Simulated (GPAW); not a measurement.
# CdO2 (P-3m1) in GPAW: notebook

The runs below take CdO2 through relaxation of cell and atoms, with PBEsol, PBEsol+D3.

All numbers are computed with GPAW 26.7.0; they aren't measurements. Logs are shortened: lines on timing, memory, paths and dates and some standing lists are left out, and cuts for length are marked. The log counts tension as positive stress, the text compression.

**1. The crystal as given**

The structure is trigonal, space group P-3m1 (No. 164). The conventional cell has a = 3.476 Å, b = 3.476 Å, c = 4.148 Å, α = 90.00°, β = 90.00°, γ = 120.00°. Around Cd (site symmetry -3m) lie 6 O at 2.25 Å. O (site symmetry 3m) has 3 Cd at 2.25 Å as nearest neighbours.

The cell comes from a database or a generator and needn't be the stable form of this composition.

**2. Relaxation of cell and atoms, PBEsol**

File run.py:

```python
from ase import Atoms
from ase.filters import FrechetCellFilter
from ase.io import write
from ase.optimize import BFGS
from gpaw import GPAW, PW, setup_paths

setup_paths.insert(0, '.')

atoms = Atoms(['Cd', 'O', 'O'],
              cell=[[3.4762295762, 0.0, 0.0],
                    [-1.7381147881, 3.0105031223, 0.0],
                    [0.0, 0.0, 4.148076]],
              scaled_positions=[[0.0, 0.0, 0.0],
                                [0.3333333333, 0.6666666667, 0.244219],
                                [0.6666666667, 0.3333333333, 0.755781]],
              pbc=True)

calc = GPAW(mode=PW(800),
            xc='PBEsol',
            kpts={'size': (7, 7, 5), 'gamma': True},
            occupations={'name': 'fermi-dirac', 'width': 0.05},
            nbands=22,
            convergence={'density': 1e-05, 'forces': 0.0001},
            maxiter=150,
            txt='gpaw.txt')
atoms.calc = calc
opt = BFGS(FrechetCellFilter(atoms), trajectory='relax.traj', logfile='-')
done = opt.run(fmax=0.02, steps=60)
calc.write('gs.gpw')
write('result.traj', atoms)
print('Converged:', done)
print('Cell:', atoms.cell.cellpar().round(4))
print('Volume:', round(atoms.get_volume(), 4))
print(atoms.get_scaled_positions().round(5))
```

Potentials or basis: PAW data sets generated in the run's folder for this functional, pw.

Command:

```sh
> gpaw-setup -f PBEsol Cd O
> OMP_NUM_THREADS=1 python run.py
```

gpaw.txt:

```text
__  _  _
 | _ |_)|_||  |
 |__||  | ||/\| - 26.7.0

Input parameters:
  mode=PW(ecut=800.0),
  convergence={'density': 1e-05, 'forces': 0.0001},
  kpts=MonkhorstPack(size=(7, 7, 5), gamma=True),
  maxiter=150,
  nbands=22,
  occupations=Occupations(name='fermi-dirac', width=0.05),
  xc=XC(name='PBEsol')

Diagonalizing LCAO Hamiltonian
Converting LCAO to pw mode

            O

         O

       Cd

Atoms  # Å, Bohr magnetons
|   | symbol |         x |        y |        z |    initial magnetic moments |
|---|--------|-----------|----------|----------|-----------------------------|
| 0 |     Cd |  0.000000 | 0.000000 | 0.000000 | ( 0.0000,  0.0000,  0.0000) |
| 1 |      O | -0.000000 | 2.007002 | 1.013039 | ( 0.0000,  0.0000,  0.0000) |
| 2 |      O |  1.738115 | 1.003501 | 3.135037 | ( 0.0000,  0.0000,  0.0000) |

Unit cell  # Å
| periodic |         x |        y |        z |  lengths |     angles |
|----------|-----------|----------|----------|----------|------------|
|      yes |  3.476230 | 0.000000 | 0.000000 | 3.476230 |  90.000000 |
|      yes | -1.738115 | 3.010503 | 0.000000 | 3.476230 |  90.000000 |
|      yes |  0.000000 | 0.000000 | 4.148076 | 4.148076 | 120.000000 |
[... 151 lines left out ...]
SCF iterations
|iter     | |      energy | eigst |  dens |force |
|---------|-|-------------|-------|-------|------|
|iter:   1| |  -13.743418 | -0.38 |       |      |
|iter:   2| |  -13.039521 | -2.08 | -0.96 |      |
|iter:   3| |  -12.024378 | -1.58 | -1.06 |      |
|iter:   4| |  -11.971884 | -3.09 | -1.47 |      |
|iter:   5| |  -11.959850 | -3.34 | -1.66 |      |
|iter:   6| |  -11.959212 | -4.29 | -2.36 |      |
|iter:   7| |  -11.959248c| -5.77 | -3.03 |      |
|iter:   8| |  -11.959254c| -6.95 | -3.55 |      |
|iter:   9| |  -11.959254c| -7.74c| -4.11 |      |
|iter:  10| |  -11.959254c| -8.01c| -4.84 |      |
|iter:  11| |  -11.959254c| -8.73c| -5.31c|      |
|iter:  12| |  -11.959254c| -9.44c| -6.21c|-3.98 |
|iter:  13| |  -11.959254c|-10.34c| -6.74c|-4.47c|

Converged in 13 steps
Energy contributions relative to reference atoms: (reference = -156170.244223)

Energy contributions:
  Kinetic:          11.563912
  Coulomb:         -12.338574
  Zero:              0.469487
  External:          0.000000
  Xc:              -11.632792
  Entropy:          -0.042575
  Spinorbit:         0.000000
  ----------------------------
  Free energy:     -11.980542
  Extrapolated:    -11.959254
[... 269 lines left out ...]
|         18 |        20.697 |     0.000 |
|         19 |        21.829 |     0.000 |
|        ... |               |           |
|         21 |        22.038 |     0.000 |

No gap
No difference between direct/indirect transitions

Stress tensor  # eV/Ang^3
|        x |         y |         z |
|----------|-----------|-----------|
| 0.066850 |  0.000000 |  0.000000 |
| 0.000000 |  0.066850 | -0.000000 |
| 0.000000 | -0.000000 |  0.054359 |

Forces  # eV/Ang
|        x |        y |        z |
|----------|----------|----------|
|  0.00000 | -0.00000 |  0.00000 |  # Cd   0
|  0.00000 | -0.00000 | -0.26113 |  # O    1
| -0.00000 |  0.00000 |  0.26113 |  # O    2

Interpolating wave functions to new cell

            O

         O

       Cd

Atoms  # Å, Bohr magnetons
|   | symbol |         x |        y |         z |    initial magnetic moments |
|---|--------|-----------|----------|-----------|-----------------------------|
| 0 |     Cd | -0.000000 | 0.000000 | -0.000000 | ( 0.0000,  0.0000,  0.0000) |
| 1 |      O | -0.000000 | 1.923612 |  0.944452 | ( 0.0000,  0.0000,  0.0000) |
| 2 |      O |  1.665897 | 0.961806 |  3.063405 | ( 0.0000,  0.0000,  0.0000) |

Unit cell  # Å
| periodic |         x |         y |         z |  lengths |     angles |
|----------|-----------|-----------|-----------|----------|------------|
|      yes |  3.331794 | -0.000000 | -0.000000 | 3.331794 |  90.000000 |
|      yes | -1.665897 |  2.885418 |  0.000000 | 3.331794 |  90.000000 |
|      yes |  0.000000 |  0.000000 |  4.007856 | 4.007856 | 120.000000 |

Number of symmetries: 12
Symmetry operations  # r_c * U_cc + t_c -> r_c
|    | kind |            matrix            |
|----|------|------------------------------|
|  0 |  σ   |  1, 1, 0,  0,-1, 0,  0, 0, 1 |
|  1 |  S6  |  1, 1, 0, -1, 0, 0,  0, 0,-1 |
|  2 |  E   |  1, 0, 0,  0, 1, 0,  0, 0, 1 |
|  3 |  C2  |  1, 0, 0, -1,-1, 0,  0, 0,-1 |
|  4 |  C2  |  0, 1, 0,  1, 0, 0,  0, 0,-1 |
|  5 |  C3  |  0, 1, 0, -1,-1, 0,  0, 0, 1 |
|  6 |  S6  |  0,-1, 0,  1, 1, 0,  0, 0,-1 |
|  7 |  σ   |  0,-1, 0, -1, 0, 0,  0, 0, 1 |
|  8 |  σ   | -1, 0, 0,  1, 1, 0,  0, 0, 1 |
|  9 |  i   | -1, 0, 0,  0,-1, 0,  0, 0,-1 |
| 10 |  C3  | -1,-1, 0,  1, 0, 0,  0, 0, 1 |
| 11 |  C2  | -1,-1, 0,  0, 1, 0,  0, 0,-1 |
[... 194 lines left out ...]
Stress tensor  # eV/Ang^3
|         x |         y |        z |
|-----------|-----------|----------|
| -0.016320 |  0.000000 | 0.000000 |
|  0.000000 | -0.016320 | 0.000000 |
|  0.000000 |  0.000000 | 0.007983 |

Forces  # eV/Ang
|        x |       y |        z |
|----------|---------|----------|
| -0.00000 | 0.00000 |  0.00000 |  # Cd   0
|  0.00000 | 0.00000 |  0.47899 |  # O    1
| -0.00000 | 0.00000 | -0.47899 |  # O    2

Interpolating wave functions to new cell

            O

         O

       Cd

Atoms  # Å, Bohr magnetons
|   | symbol |         x |        y |         z |    initial magnetic moments |
|---|--------|-----------|----------|-----------|-----------------------------|
| 0 |     Cd | -0.000000 | 0.000000 | -0.000000 | ( 0.0000,  0.0000,  0.0000) |
| 1 |      O | -0.000000 | 1.935661 |  0.957770 | ( 0.0000,  0.0000,  0.0000) |
| 2 |      O |  1.676332 | 0.967831 |  3.066228 | ( 0.0000,  0.0000,  0.0000) |

Unit cell  # Å
| periodic |         x |        y |         z |  lengths |     angles |
|----------|-----------|----------|-----------|----------|------------|
|      yes |  3.352663 | 0.000000 | -0.000000 | 3.352663 |  90.000000 |
|      yes | -1.676332 | 2.903492 | -0.000000 | 3.352663 |  90.000000 |
|      yes |  0.000000 | 0.000000 |  4.023998 | 4.023998 | 120.000000 |

Number of symmetries: 12
Symmetry operations  # r_c * U_cc + t_c -> r_c
|    | kind |            matrix            |
|----|------|------------------------------|
|  0 |  σ   |  1, 1, 0,  0,-1, 0,  0, 0, 1 |
|  1 |  S6  |  1, 1, 0, -1, 0, 0,  0, 0,-1 |
|  2 |  E   |  1, 0, 0,  0, 1, 0,  0, 0, 1 |
|  3 |  C2  |  1, 0, 0, -1,-1, 0,  0, 0,-1 |
|  4 |  C2  |  0, 1, 0,  1, 0, 0,  0, 0,-1 |
|  5 |  C3  |  0, 1, 0, -1,-1, 0,  0, 0, 1 |
|  6 |  S6  |  0,-1, 0,  1, 1, 0,  0, 0,-1 |
|  7 |  σ   |  0,-1, 0, -1, 0, 0,  0, 0, 1 |
|  8 |  σ   | -1, 0, 0,  1, 1, 0,  0, 0, 1 |
|  9 |  i   | -1, 0, 0,  0,-1, 0,  0, 0,-1 |
| 10 |  C3  | -1,-1, 0,  1, 0, 0,  0, 0, 1 |
| 11 |  C2  | -1,-1, 0,  0, 1, 0,  0, 0,-1 |
[... 216 lines left out ...]
Atoms  # Å, Bohr magnetons
|   | symbol |         x |         y |         z |    initial magnetic moments |
|---|--------|-----------|-----------|-----------|-----------------------------|
| 0 |     Cd | -0.000000 | -0.000000 | -0.000000 | ( 0.0000,  0.0000,  0.0000) |
| 1 |      O | -0.000000 |  1.936327 |  0.963605 | ( 0.0000,  0.0000,  0.0000) |
| 2 |      O |  1.676909 |  0.968164 |  3.055186 | ( 0.0000,  0.0000,  0.0000) |

Unit cell  # Å
| periodic |         x |        y |         z |  lengths |     angles |
|----------|-----------|----------|-----------|----------|------------|
|      yes |  3.353817 | 0.000000 | -0.000000 | 3.353817 |  90.000000 |
|      yes | -1.676909 | 2.904491 |  0.000000 | 3.353817 |  90.000000 |
|      yes |  0.000000 | 0.000000 |  4.018791 | 4.018791 | 120.000000 |

Number of symmetries: 12
Symmetry operations  # r_c * U_cc + t_c -> r_c
|    | kind |            matrix            |
|----|------|------------------------------|
|  0 |  σ   |  1, 1, 0,  0,-1, 0,  0, 0, 1 |
|  1 |  S6  |  1, 1, 0, -1, 0, 0,  0, 0,-1 |
|  2 |  E   |  1, 0, 0,  0, 1, 0,  0, 0, 1 |
|  3 |  C2  |  1, 0, 0, -1,-1, 0,  0, 0,-1 |
|  4 |  C2  |  0, 1, 0,  1, 0, 0,  0, 0,-1 |
|  5 |  C3  |  0, 1, 0, -1,-1, 0,  0, 0, 1 |
|  6 |  S6  |  0,-1, 0,  1, 1, 0,  0, 0,-1 |
|  7 |  σ   |  0,-1, 0, -1, 0, 0,  0, 0, 1 |
|  8 |  σ   | -1, 0, 0,  1, 1, 0,  0, 0, 1 |
|  9 |  i   | -1, 0, 0,  0,-1, 0,  0, 0,-1 |
| 10 |  C3  | -1,-1, 0,  1, 0, 0,  0, 0, 1 |
| 11 |  C2  | -1,-1, 0,  0, 1, 0,  0, 0,-1 |
[... 440 lines left out ...]
Stress tensor  # eV/Ang^3
|         x |         y |         z |
|-----------|-----------|-----------|
|  0.033031 | -0.000000 |  0.000000 |
| -0.000000 |  0.033031 | -0.000000 |
|  0.000000 | -0.000000 |  0.051801 |

Forces  # eV/Ang
|       x |        y |        z |
|---------|----------|----------|
| 0.00000 |  0.00000 |  0.00000 |  # Cd   0
| 0.00000 | -0.00000 | -0.43353 |  # O    1
| 0.00000 |  0.00000 |  0.43353 |  # O    2

Interpolating wave functions to new cell

            O

         O

       Cd
[... 242 lines left out ...]
         O

       Cd

Atoms  # Å, Bohr magnetons
|   | symbol |         x |         y |        z |    initial magnetic moments |
|---|--------|-----------|-----------|----------|-----------------------------|
| 0 |     Cd | -0.000000 | -0.000000 | 0.000000 | ( 0.0000,  0.0000,  0.0000) |
| 1 |      O | -0.000000 |  1.898976 | 1.066628 | ( 0.0000,  0.0000,  0.0000) |
| 2 |      O |  1.644561 |  0.949488 | 2.692355 | ( 0.0000,  0.0000,  0.0000) |

Unit cell  # Å
| periodic |         x |         y |         z |  lengths |     angles |
|----------|-----------|-----------|-----------|----------|------------|
|      yes |  3.289122 | -0.000000 | -0.000000 | 3.289122 |  90.000000 |
|      yes | -1.644561 |  2.848463 |  0.000000 | 3.289122 |  90.000000 |
|      yes |  0.000000 |  0.000000 |  3.758983 | 3.758983 | 120.000000 |

Number of symmetries: 12
Symmetry operations  # r_c * U_cc + t_c -> r_c
|    | kind |            matrix            |
|----|------|------------------------------|
|  0 |  σ   |  1, 1, 0,  0,-1, 0,  0, 0, 1 |
|  1 |  S6  |  1, 1, 0, -1, 0, 0,  0, 0,-1 |
|  2 |  E   |  1, 0, 0,  0, 1, 0,  0, 0, 1 |
|  3 |  C2  |  1, 0, 0, -1,-1, 0,  0, 0,-1 |
|  4 |  C2  |  0, 1, 0,  1, 0, 0,  0, 0,-1 |
|  5 |  C3  |  0, 1, 0, -1,-1, 0,  0, 0, 1 |
|  6 |  S6  |  0,-1, 0,  1, 1, 0,  0, 0,-1 |
|  7 |  σ   |  0,-1, 0, -1, 0, 0,  0, 0, 1 |
|  8 |  σ   | -1, 0, 0,  1, 1, 0,  0, 0, 1 |
|  9 |  i   | -1, 0, 0,  0,-1, 0,  0, 0,-1 |
| 10 |  C3  | -1,-1, 0,  1, 0, 0,  0, 0, 1 |
| 11 |  C2  | -1,-1, 0,  0, 1, 0,  0, 0,-1 |
[... 211 lines left out ...]
         O

       Cd

Atoms  # Å, Bohr magnetons
|   | symbol |         x |         y |        z |    initial magnetic moments |
|---|--------|-----------|-----------|----------|-----------------------------|
| 0 |     Cd | -0.000000 | -0.000000 | 0.000000 | ( 0.0000,  0.0000,  0.0000) |
| 1 |      O | -0.000000 |  1.899259 | 1.066701 | ( 0.0000,  0.0000,  0.0000) |
| 2 |      O |  1.644806 |  0.949629 | 2.680973 | ( 0.0000,  0.0000,  0.0000) |

Unit cell  # Å
| periodic |         x |         y |        z |  lengths |     angles |
|----------|-----------|-----------|----------|----------|------------|
|      yes |  3.289612 | -0.000000 | 0.000000 | 3.289612 |  90.000000 |
|      yes | -1.644806 |  2.848888 | 0.000000 | 3.289612 |  90.000000 |
|      yes |  0.000000 |  0.000000 | 3.747674 | 3.747674 | 120.000000 |
[... 151 lines left out ...]
SCF iterations
|iter     | |      energy | eigst |  dens |force |
|---------|-|-------------|-------|-------|------|
|iter:   1| |  -12.288204 | -1.84 |       |      |
|iter:   2| |  -12.285334 | -4.65 | -2.11 |      |
|iter:   3| |  -12.272462 | -3.21 | -2.16 |      |
|iter:   4| |  -12.272455 | -4.86 | -3.06 |      |
|iter:   5| |  -12.272428c| -6.03 | -3.47 |      |
|iter:   6| |  -12.272437c| -6.95 | -3.70 |      |
|iter:   7| |  -12.272437c| -8.34c| -4.39 |      |
|iter:   8| |  -12.272436c| -8.90c| -5.19c|      |
|iter:   9| |  -12.272436c| -9.74c| -5.85c|-3.67 |
|iter:  10| |  -12.272436c|-10.40c| -6.37c|-4.33c|

Converged in 10 steps
Energy contributions relative to reference atoms: (reference = -156170.244223)

Energy contributions:
  Kinetic:          22.551435
  Coulomb:         -20.900449
  Zero:              0.433676
  External:          0.000000
  Xc:              -14.346430
  Entropy:          -0.021334
  Spinorbit:         0.000000
  ----------------------------
  Free energy:     -12.283104
  Extrapolated:    -12.272436
[... 763 lines left out ...]
Stress tensor  # eV/Ang^3
|         x |         y |         z |
|-----------|-----------|-----------|
| -0.000306 |  0.000000 |  0.000000 |
|  0.000000 | -0.000306 |  0.000000 |
|  0.000000 |  0.000000 | -0.000595 |

Forces  # eV/Ang
|       x |        y |        z |
|---------|----------|----------|
| 0.00000 |  0.00000 |  0.00000 |  # Cd   0
| 0.00000 | -0.00000 | -0.01494 |  # O    1
| 0.00000 |  0.00000 |  0.01494 |  # O    2

# Writing to gs.gpw (mode='')
```

Wall time 5.6 min (1 thread of Arm Neoverse V1, shared host); peak memory 0.33 GiB.

Results:

- Free energy: -12.3056 eV
- Relaxed volume: 11.60 Å³/atom
- Relaxed cell: a = 3.348 Å, b = 3.348 Å, c = 3.584 Å, α = 90.00°, β = 90.00°, γ = 120.00°
- Space group after relaxing (to 0.05 Å): P-3m1 (No. 164)
- Energy gained by relaxing: 112.1 meV/atom
- Ionic steps: 12
- Pressure after relaxing: 0.1 GPa
- Largest force after relaxing: 0.015 eV/Å
- Band gap on the k mesh: none (metal or under the smearing width)

Forces on the atoms (eV/Å):
```
Cd   0.000  0.000  0.000
O    0.000  0.000 -0.015
O    0.000  0.000  0.015
```

The path:
```csv
step,energy change (eV),largest force (eV/Å),pressure (GPa),volume (Å³)
1,0.0000,0.3478,-11.15,43.41
2,-0.0443,0.2611,-10.04,42.79
3,-0.1707,0.4790,1.32,38.53
4,-0.1797,0.3267,-1.26,39.17
5,-0.1851,0.3024,-1.64,39.15
6,-0.2692,0.4335,-6.29,36.97
7,-0.2922,0.1679,-3.96,36.72
8,-0.3115,0.0656,0.29,35.22
9,-0.3132,0.0800,0.39,35.12
10,-0.3271,0.1301,0.89,34.60
11,-0.3343,0.0846,0.53,34.60
12,-0.3363,0.0149,0.06,34.79
```

Final structure:
```
CELL_PARAMETERS angstrom
3.34786 0.00000 0.00000
-1.67393 2.89933 0.00000
0.00000 0.00000 3.58386
ATOMIC_POSITIONS crystal
Cd 0.00000 0.00000 0.00000
O 0.33333 0.66667 0.28237
O 0.66667 0.33333 0.71763
```

Levels at points of the mesh, in eV from the Fermi level:
| k point | band 10 | band 11 | band 12 | band 13 | band 14 | band 15 |
| --- | --- | --- | --- | --- | --- | --- |
| (0.00, 0.00, 0.00) | -1.18 | -0.46 | -0.46 | -0.04 | 3.46 | 8.90 |

Caveat: the real-space grid changes only in steps as the cell moves; the volume moved by over 15 % at a fixed basis, so the end points are rough.

(Part 1 of 2 ends here.)
